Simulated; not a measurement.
# C₂H₆SSi: trial inputs and their diagnosis

Aim: try 3 inputs for C₂H₆SSi as typed, read how each ends, and find what has to change.

Program: an electronic-structure code, Gaussian basis. Level of theory: the settings change from run to run. These are calculated values, not measurements.

**1. The relaxed structure**

The structure was relaxed beforehand with PBE0-D4 in a triple-zeta def2 set.

10 atoms, charge 0, spin multiplicity 1.

Atoms are counted from 1 here; the program's logs count them from 0.

Bond lengths: S1–C2 1.785 Å, S1–H5 1.343 Å, C2–C3 1.546 Å, C2–Si4 1.856 Å, C2–H6 1.086 Å, C3–Si4 1.844 Å, C3–H7 1.085 Å, C3–H8 1.085 Å, Si4–H9 1.475 Å, Si4–H10 1.478 Å. Angles: C2–S1–H5 98.6°, S1–C2–C3 114.3°, S1–C2–Si4 121.2°, S1–C2–H6 114.0°, C3–C2–Si4 64.9°, C3–C2–H6 114.2°, Si4–C2–H6 118.6°, C2–C3–Si4 65.7°, C2–C3–H7 115.7°, C2–C3–H8 115.6°, Si4–C3–H7 120.1°, Si4–C3–H8 118.5°, H7–C3–H8 113.1°, C2–Si4–C3 49.4°, C2–Si4–H9 118.3°, C2–Si4–H10 118.6°, C3–Si4–H9 119.9°, C3–Si4–H10 119.0° and more.

**2. Try 1**

Input file in.yaml:

```yaml
crystal:
  periodic: [false, false, false]
  atoms:
    - {symbol: S, position_ang: [-1.675721, 0.435790, -1.210555]}
    - {symbol: C, position_ang: [-0.074981, 0.586433, -0.434850]}
    - {symbol: C, position_ang: [0.810581, -0.674647, -0.555589]}
    - {symbol: Si, position_ang: [0.300200, -0.267541, 1.169301]}
    - {symbol: H, position_ang: [-2.408908, 1.075953, -0.285566]}
    - {symbol: H, position_ang: [0.439894, 1.515403, -0.662450]}
    - {symbol: H, position_ang: [1.833387, -0.503171, -0.874532]}
    - {symbol: H, position_ang: [0.348660, -1.526571, -1.044045]}
    - {symbol: H, position_ang: [-0.776565, -1.039388, 1.818385]}
    - {symbol: H, position_ang: [1.286552, 0.346641, 2.082903]}
basis:
  gaussian: {orbitals: "6-31++G**"}
hamiltonian: {xc: {name: HF}}
correlation: {method: mp2, frozen_orbitals: {S: 9}}
output: {forces: true}
```

Command:

```console
$ dft run in.yaml --threads 2 --pin off --events-out ev --progress --plain --max-ram 4352MiB
```

Standard output:

```text
Functional definition: HF
  name "HF"
  cite "Fock, Z. Phys. 61, 126 (1930) doi:10.1007/BF01340294"
  parent pbe
  exchange = exact_x
  correlation = 0
Error: "frozen_orbitals" has no count for C
```

Run time: 0.05 s. Hardware: 2 threads of AMD EPYC 9R45, shared host.

Diagnosis: The program refused the input. Frozen orbitals are typed for one element alone, and the program wants a count for each. To mend it, leave frozen_orbitals out, or give every element a count that its core really has.

**3. Try 2**

Input file in.yaml:

```yaml
crystal:
  periodic: [false, false, false]
  atoms:
    - {symbol: S, position_ang: [-1.675721, 0.435790, -1.210555]}
    - {symbol: C, position_ang: [-0.074981, 0.586433, -0.434850]}
    - {symbol: C, position_ang: [0.810581, -0.674647, -0.555589]}
    - {symbol: Si, position_ang: [0.300200, -0.267541, 1.169301]}
    - {symbol: H, position_ang: [-2.408908, 1.075953, -0.285566]}
    - {symbol: H, position_ang: [0.439894, 1.515403, -0.662450]}
    - {symbol: H, position_ang: [1.833387, -0.503171, -0.874532]}
    - {symbol: H, position_ang: [0.348660, -1.526571, -1.044045]}
    - {symbol: H, position_ang: [-0.776565, -1.039388, 1.818385]}
    - {symbol: H, position_ang: [1.286552, 0.346641, 2.082903]}
basis:
  gaussian: {orbitals: ANO-RCC-VTZP}
hamiltonian: {xc: {name: HF}}
correlation: {method: mp2, frozen_orbitals: {S: 0}}
output: {forces: true}
```

Same command.

Standard output:

```text
Functional definition: HF
  name "HF"
  cite "Fock, Z. Phys. 61, 126 (1930) doi:10.1007/BF01340294"
  parent pbe
  exchange = exact_x
  correlation = 0
Error: "frozen_orbitals" has no count for C
```

Wall time 0.05 s (2 threads of AMD EPYC 9R45, shared host).

**Diagnosis.** Refused before any calculation. Frozen orbitals are typed for one element alone, and the program wants a count for each. To mend it, leave frozen_orbitals out, or give every element a count that its core really has.

**4. Try 3**

Input file in.yaml:

```yaml
crystal:
  periodic: [false, false, false]
  atoms:
    - {symbol: S, position_ang: [-1.675721, 0.435790, -1.210555]}
    - {symbol: C, position_ang: [-0.074981, 0.586433, -0.434850]}
    - {symbol: C, position_ang: [0.810581, -0.674647, -0.555589]}
    - {symbol: Si, position_ang: [0.300200, -0.267541, 1.169301]}
    - {symbol: H, position_ang: [-2.408908, 1.075953, -0.285566]}
    - {symbol: H, position_ang: [0.439894, 1.515403, -0.662450]}
    - {symbol: H, position_ang: [1.833387, -0.503171, -0.874532]}
    - {symbol: H, position_ang: [0.348660, -1.526571, -1.044045]}
    - {symbol: H, position_ang: [-0.776565, -1.039388, 1.818385]}
    - {symbol: H, position_ang: [1.286552, 0.346641, 2.082903]}
basis:
  gaussian: {orbitals: def2-SVPD, final_grid: {core_spheres: 5, valence_spheres: 4, degree: 11}}
hamiltonian: {xc: {name: HF}}
correlation: {method: mp2, frozen_orbitals: {S: 9}}
accuracy: high
output: {forces: true}
```

Same command.

Standard output:

```text
Functional definition: HF
  name "HF"
  cite "Fock, Z. Phys. 61, 126 (1930) doi:10.1007/BF01340294"
  parent pbe
  exchange = exact_x
  correlation = 0
Error: "frozen_orbitals" has no count for C
```

It took 0.05 s on 2 threads of AMD EPYC 9R45, shared host.

**Diagnosis.** Refused before any calculation. Frozen orbitals are typed for one element alone, and the program wants a count for each. Cure: leave frozen_orbitals out, or give every element a count that its core really has.

**5. How the tries ended**

```csv
try,level,ended,cause,time
1,MP2/6-31++G**,refused,"frozen orbitals are typed for one element alone, and the program wants a count for each",0.05 s
2,MP2/ANO-RCC-VTZP,refused,"frozen orbitals are typed for one element alone, and the program wants a count for each",0.05 s
3,MP2/def2-SVPD,refused,"frozen orbitals are typed for one element alone, and the program wants a count for each",0.05 s
```

3 refused. A refusal costs next to no computing time.
